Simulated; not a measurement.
**B₂Br₂F₄: a spread of methods and bases**

Aim: run B₂Br₂F₄ under a spread of inputs, and see what each costs and gives.

Program: an electronic-structure code, Gaussian basis. Level of theory: the settings change from run to run. These are calculated values, not measurements.

## Step 1: The relaxed structure

An earlier PBE0-D4 in a triple-zeta def2 set relaxation fixed the geometry.

SMILES `F[B-]1(F)[Br+][B-](F)(F)[Br+]1`, 8 atoms, charge 0, spin multiplicity 1.

Atoms are counted from 1 here; the program's logs count them from 0.

Bond lengths: F1–B2 1.322 Å, B2–F3 1.322 Å, B2–Br4 2.150 Å, B2–Br8 2.151 Å, Br4–B5 2.151 Å, B5–F6 1.322 Å, B5–F7 1.322 Å, B5–Br8 2.150 Å. Angles: F1–B2–F3 119.9°, F1–B2–Br4 109.7°, F1–B2–Br8 109.7°, F3–B2–Br4 109.7°, F3–B2–Br8 109.7°, Br4–B2–Br8 95.2°, B2–Br4–B5 84.8°, Br4–B5–F6 109.7°, Br4–B5–F7 109.7°, Br4–B5–Br8 95.2°, F6–B5–F7 119.9°, F6–B5–Br8 109.8°, F7–B5–Br8 109.8°, B2–Br8–B5 84.8°.

## Step 2: LC-wPBE/6-31G*

in.yaml

```yaml
crystal:
  periodic: [false, false, false]
  atoms:
    - {symbol: F, position_ang: [1.889565, -1.390173, 0.523179]}
    - {symbol: B, position_ang: [0.602847, -1.129559, 0.681278]}
    - {symbol: F, position_ang: [-0.134773, -1.900692, 1.462192]}
    - {symbol: Br, position_ang: [-0.339205, -0.929943, -1.241034]}
    - {symbol: B, position_ang: [-0.602876, 1.129640, -0.681135]}
    - {symbol: F, position_ang: [-1.889942, 1.387500, -0.521312]}
    - {symbol: F, position_ang: [0.132092, 1.902378, -1.462971]}
    - {symbol: Br, position_ang: [0.342292, 0.930848, 1.239802]}
basis:
  gaussian: {orbitals: "6-31G*"}
hamiltonian: {xc: {name: LC-wPBE}}
```

Command:

```sh
$ dft run in.yaml --threads 4 --pin off --events-out ev --progress --plain --max-ram 11315MiB
```

The log of the run:

```text
Functional definition: LC-wPBE
  name "LC-wPBE"
  cite "Vydrov & Scuseria, J. Chem. Phys. 125, 234109 (2006) doi:10.1063/1.2409292"
  cite "Heyd & Scuseria, J. Chem. Phys. 120, 7274 (2004) doi:10.1063/1.1668634"
  cite "Ernzerhof & Perdew, J. Chem. Phys. 109, 3313 (1998) doi:10.1063/1.476928"
  cite "Perdew, Burke & Ernzerhof, Phys. Rev. Lett. 77, 3865 (1996) doi:10.1103/PhysRevLett.77.3865"
  parent pbe
  parameter omega = 0.4/bohr
  exchange = pbe_x_sr(omega) + exact_x_lr(omega)
  correlation = pbe_c
1494 factors; their error is unknown
445 factors; integrals over basis functions are off by at most 1.1e-5 eV
mean field evaluation 1: about -152272.1389 eV, gradient 5.5e1 eV
mean field evaluation 2: about -152272.3123 eV, gradient 6.0e1 eV
mean field evaluation 4: about -152277.3796 eV, gradient 1.0e0 eV
mean field evaluation 8: about -152277.3081 eV, gradient 2.2e-1 eV
mean field -152277.30813605 eV, -5596.0878567331 hartree, gradient 8.2e-5 eV, S^2 0.000000; 0 other end points of the search recorded, 0 dependent functions left out
reference -152277.30813605 eV, -5596.0878567333 hartree; 58, 58 occupied and 102, 102 virtual orbitals, 1494 factors
Total energy: -152277.30813605 eV, -5596.0878567333 hartree
```

It took 2.4 s on 4 threads of Arm Neoverse V2, shared host; peak memory 0.36 GiB.

## Step 3: B97/def2-TZVP

This run has atoms shaken by 0.03 Å, the search for lower states set to off.

in.yaml

```yaml
crystal:
  periodic: [false, false, false]
  atoms:
    - {symbol: F, position_ang: [1.863913, -1.326575, 0.529466]}
    - {symbol: B, position_ang: [0.642129, -1.104319, 0.723967]}
    - {symbol: F, position_ang: [-0.141151, -1.916614, 1.472109]}
    - {symbol: Br, position_ang: [-0.334789, -0.939503, -1.236468]}
    - {symbol: B, position_ang: [-0.641997, 1.132149, -0.748540]}
    - {symbol: F, position_ang: [-1.938201, 1.429470, -0.495021]}
    - {symbol: F, position_ang: [0.157145, 1.902823, -1.487922]}
    - {symbol: Br, position_ang: [0.367175, 0.946562, 1.240115]}
basis:
  gaussian: {orbitals: def2-TZVP}
hamiltonian: {xc: {name: B97}}
scf: {lower_state_search: off}
output: {forces: true}
```

The command is unchanged.

The log of the run, shortened:

```text
Functional definition: B97
  name "B97"
  cite "Becke, J. Chem. Phys. 107, 8554 (1997) doi:10.1063/1.475007"
[...]
      + integral(e_c_pw_opposite_spin*poly(b97_u_opposite, cos0, cos1, cos2))
[...]
1788 factors; their error is unknown
[...]
mean field -152314.91172432 eV, -5597.4697631137 hartree, gradient 5.1e-6 eV, S^2 0.000000; 0 other end points of the search recorded, 0 dependent functions left out
[...]
reference -152314.91175094 eV, -5597.4697640917 hartree; 58, 58 occupied and 224, 224 virtual orbitals, 1788 factors
Total energy: -152314.91175094 eV, -5597.4697640917 hartree
Atom 0 at     1.863913    -1.326575     0.529466 Å, force     3.395047    -0.901866    -0.351227 eV/Å
Atom 1 at     0.642129    -1.104319     0.723967 Å, force    -3.682542     0.258572     0.890253 eV/Å
Atom 2 at    -0.141151    -1.916614     1.472109 Å, force     0.614829     0.495592    -0.346049 eV/Å
Atom 3 at    -0.334789    -0.939503    -1.236468 Å, force    -0.382256     0.248274    -0.360176 eV/Å
Atom 4 at    -0.641997     1.132149    -0.748540 Å, force    -0.367919     0.152709     0.449339 eV/Å
Atom 5 at    -1.938201     1.429470    -0.495021 Å, force     1.207401    -0.233553    -0.538575 eV/Å
Atom 6 at     0.157145     1.902823    -1.487922 Å, force    -0.624692    -0.160469     0.084568 eV/Å
Atom 7 at     0.367175     0.946562     1.240115 Å, force    -0.159869     0.140740     0.171866 eV/Å
Dipole moment:     0.079941    -0.025873    -0.052021 e Å
Checks for a lower state left out: stability, starts, cluster_reference, orbital_swaps, neighbouring_geometries, increment
```

Wall time 11 s (4 threads of Arm Neoverse V2, shared host); peak memory 1.1 GiB.

Largest force 3.797 eV/Å, dipole 0.47 D.

## Step 4: wB97X/cc-pVTZ

Options: atoms shaken by 0.08 Å.

in.yaml

```yaml
crystal:
  periodic: [false, false, false]
  atoms:
    - {symbol: F, position_ang: [1.928771, -1.356448, 0.453252]}
    - {symbol: B, position_ang: [0.554540, -1.197453, 0.620231]}
    - {symbol: F, position_ang: [-0.058582, -1.821701, 1.417540]}
    - {symbol: Br, position_ang: [-0.325702, -0.964949, -1.258203]}
    - {symbol: B, position_ang: [-0.595745, 1.213085, -0.516026]}
    - {symbol: F, position_ang: [-1.893057, 1.417224, -0.715464]}
    - {symbol: F, position_ang: [0.166165, 1.961213, -1.563634]}
    - {symbol: Br, position_ang: [0.250161, 0.939932, 1.103950]}
basis:
  gaussian: {orbitals: cc-pVTZ}
hamiltonian: {xc: {name: wB97X}}
output: {forces: true}
```

The command is unchanged.

The log of the run, shortened:

```text
Functional definition: wB97X
  name "wB97X"
  cite "Chai & Head-Gordon, J. Chem. Phys. 128, 084106 (2008) doi:10.1063/1.2834918"
  cite "Becke, J. Chem. Phys. 107, 8554 (1997) doi:10.1063/1.475007"
[...]
  # The coefficients of nought are those of the uniform gas.
[...]
      + exact_x_lr(omega)
[...]
      + integral(e_c_pw_opposite_spin*poly(b97_u_opposite, 1, cos1, cos2, cos3, cos4))
1800 factors; their error is unknown
284 factors; integrals over basis functions are off by at most 8.6e-6 eV
[...]
mean field -152325.03399399 eV, -5597.8417496628 hartree, gradient 3.9e-5 eV, S^2 0.000000; 0 other end points of the search recorded, 0 dependent functions left out
[...]
reference -152325.03396190 eV, -5597.8417484835 hartree; 58, 58 occupied and 208, 208 virtual orbitals, 1800 factors
Total energy: -152325.03396190 eV, -5597.8417484835 hartree
Atom 0 at     1.928771    -1.356448     0.453252 Å, force    -1.818601     0.303280     0.472688 eV/Å
Atom 1 at     0.554540    -1.197453     0.620231 Å, force     6.269736     3.560197    -6.975914 eV/Å
Atom 2 at    -0.058582    -1.821701     1.417540 Å, force    -4.482576    -4.742117     6.027725 eV/Å
Atom 3 at    -0.325702    -0.964949    -1.258203 Å, force     0.045414    -0.387576     0.011584 eV/Å
Atom 4 at    -0.595745     1.213085    -0.516026 Å, force     0.133118     2.106627    -6.535685 eV/Å
Atom 5 at    -1.893057     1.417224    -0.715464 Å, force     0.101789    -0.048588     1.017584 eV/Å
Atom 6 at     0.166165     1.961213    -1.563634 Å, force    -1.372703    -1.773413     2.994906 eV/Å
Atom 7 at     0.250161     0.939932     1.103950 Å, force     1.123823     0.981589     2.987112 eV/Å
Dipole moment:    -0.079305    -0.155210     0.533998 e Å
```

Wall time 19 s (4 threads of Arm Neoverse V2, shared host); peak memory 1.4 GiB.

Largest force 10.032 eV/Å, dipole 2.70 D.

## Step 5: B3LYP/def2-mTZVPP

in.yaml

```yaml
crystal:
  periodic: [false, false, false]
  atoms:
    - {symbol: F, position_ang: [1.889565, -1.390173, 0.523179]}
    - {symbol: B, position_ang: [0.602847, -1.129559, 0.681278]}
    - {symbol: F, position_ang: [-0.134773, -1.900692, 1.462192]}
    - {symbol: Br, position_ang: [-0.339205, -0.929943, -1.241034]}
    - {symbol: B, position_ang: [-0.602876, 1.129640, -0.681135]}
    - {symbol: F, position_ang: [-1.889942, 1.387500, -0.521312]}
    - {symbol: F, position_ang: [0.132092, 1.902378, -1.462971]}
    - {symbol: Br, position_ang: [0.342292, 0.930848, 1.239802]}
basis:
  gaussian: {orbitals: def2-mTZVPP}
hamiltonian: {xc: {name: B3LYP}}
output: {forces: true}
```

Launched as before.

The log of the run, shortened:

```text
Functional definition: B3LYP
  name "B3LYP"
  cite "Stephens, Devlin, Chabalowski & Frisch, J. Phys. Chem. 98, 11623 (1994) doi:10.1021/j100096a001"
  cite "Becke, Phys. Rev. A 38, 3098 (1988) doi:10.1103/PhysRevA.38.3098"
  cite "Lee, Yang & Parr, Phys. Rev. B 37, 785 (1988) doi:10.1103/PhysRevB.37.785"
  cite "Vosko, Wilk & Nusair, Can. J. Phys. 58, 1200 (1980) doi:10.1139/p80-159"
[...]
1752 factors; their error is unknown
[...]
mean field -152327.08765560 eV, -5597.9172203350 hartree, gradient 3.6e-5 eV, S^2 0.000000; 0 other end points of the search recorded, 0 dependent functions left out
[...]
reference -152327.08792733 eV, -5597.9172303208 hartree; 58, 58 occupied and 148, 148 virtual orbitals, 1752 factors
Total energy: -152327.08792733 eV, -5597.9172303208 hartree
Atom 0 at     1.889565    -1.390173     0.523179 Å, force     0.202653    -0.057777    -0.010674 eV/Å
Atom 1 at     0.602847    -1.129559     0.681278 Å, force     0.080570    -0.152363     0.090156 eV/Å
Atom 2 at    -0.134773    -1.900692     1.462192 Å, force    -0.099239    -0.133820     0.129306 eV/Å
Atom 3 at    -0.339205    -0.929943    -1.241034 Å, force    -0.104384    -0.283580    -0.379698 eV/Å
Atom 4 at    -0.602876     1.129640    -0.681135 Å, force    -0.081177     0.150750    -0.092362 eV/Å
Atom 5 at    -1.889942     1.387500    -0.521312 Å, force    -0.201884     0.058440     0.012312 eV/Å
Atom 6 at     0.132092     1.902378    -1.462971 Å, force     0.098935     0.135154    -0.127855 eV/Å
Atom 7 at     0.342292     0.930848     1.239802 Å, force     0.104525     0.283195     0.378814 eV/Å
Dipole moment:     0.000593     0.000287    -0.000075 e Å
```

Run time: 6 s. Hardware: 4 threads of Arm Neoverse V2, shared host; peak memory 0.87 GiB.

Largest force 0.485 eV/Å, dipole 0.00 D.

## Step 6: HSE06/def2-mTZVPP

This run has coordinates scaled by 0.96, D4 dispersion.

in.yaml

```yaml
crystal:
  periodic: [false, false, false]
  atoms:
    - {symbol: F, position_ang: [1.813983, -1.334566, 0.502252]}
    - {symbol: B, position_ang: [0.578733, -1.084376, 0.654027]}
    - {symbol: F, position_ang: [-0.129382, -1.824664, 1.403705]}
    - {symbol: Br, position_ang: [-0.325637, -0.892745, -1.191392]}
    - {symbol: B, position_ang: [-0.578761, 1.084454, -0.653889]}
    - {symbol: F, position_ang: [-1.814345, 1.332000, -0.500460]}
    - {symbol: F, position_ang: [0.126808, 1.826283, -1.404452]}
    - {symbol: Br, position_ang: [0.328600, 0.893614, 1.190210]}
basis:
  gaussian: {orbitals: def2-mTZVPP}
hamiltonian: {xc: {name: HSE06}, dispersion: d4}
output: {forces: true}
```

Launched as before.

The log of the run, shortened:

```text
Functional definition: HSE06
  name "HSE06"
  cite "Heyd, Scuseria & Ernzerhof, J. Chem. Phys. 118, 8207 (2003) doi:10.1063/1.1564060"
  cite "Krukau, Vydrov, Izmaylov & Scuseria, J. Chem. Phys. 125, 224106 (2006) doi:10.1063/1.2404663"
  cite "Heyd & Scuseria, J. Chem. Phys. 120, 7274 (2004) doi:10.1063/1.1668634"
  cite "Ernzerhof & Perdew, J. Chem. Phys. 109, 3313 (1998) doi:10.1063/1.476928"
  cite "Perdew, Burke & Ernzerhof, Phys. Rev. Lett. 77, 3865 (1996) doi:10.1103/PhysRevLett.77.3865"
  parent pbe
[...]
  # The whole range is PBE's own exchange, as in plane waves. The composition of these papers is wPBEh.
[...]
1796 factors; their error is unknown
109 factors; integrals over basis functions are off by at most 2.2e-7 eV
[...]
mean field -152296.50562187 eV, -5596.7933513246 hartree, gradient 3.0e-5 eV, S^2 0.000000; 0 other end points of the search recorded, 0 dependent functions left out
[...]
reference -152296.50566498 eV, -5596.7933529088 hartree; 58, 58 occupied and 148, 148 virtual orbitals, 1796 factors
Total energy: -152296.74457676 eV, -5596.8021327549 hartree
Atom 0 at     1.813983    -1.334566     0.502252 Å, force     3.277754    -0.702629    -0.371730 eV/Å
Atom 1 at     0.578733    -1.084376     0.654027 Å, force    -0.712890     1.339676    -0.809345 eV/Å
Atom 2 at    -0.129382    -1.824664     1.403705 Å, force    -1.841269    -1.993499     2.002729 eV/Å
Atom 3 at    -0.325637    -0.892745    -1.191392 Å, force    -0.416257    -1.136140    -1.519452 eV/Å
Atom 4 at    -0.578761     1.084454    -0.653889 Å, force     0.716689    -1.339431     0.806099 eV/Å
Atom 5 at    -1.814345     1.332000    -0.500460 Å, force    -3.277708     0.696932     0.377820 eV/Å
Atom 6 at     0.126808     1.826283    -1.404452 Å, force     1.834545     1.998839    -2.003054 eV/Å
Atom 7 at     0.328600     0.893614     1.190210 Å, force     0.419138     1.136253     1.516933 eV/Å
Dipole moment:     0.000534     0.000267    -0.000052 e Å
```

It took 7 s on 4 threads of Arm Neoverse V2, shared host; peak memory 0.94 GiB.

Largest force 3.373 eV/Å, dipole 0.00 D.

[end of part 1 of 2]
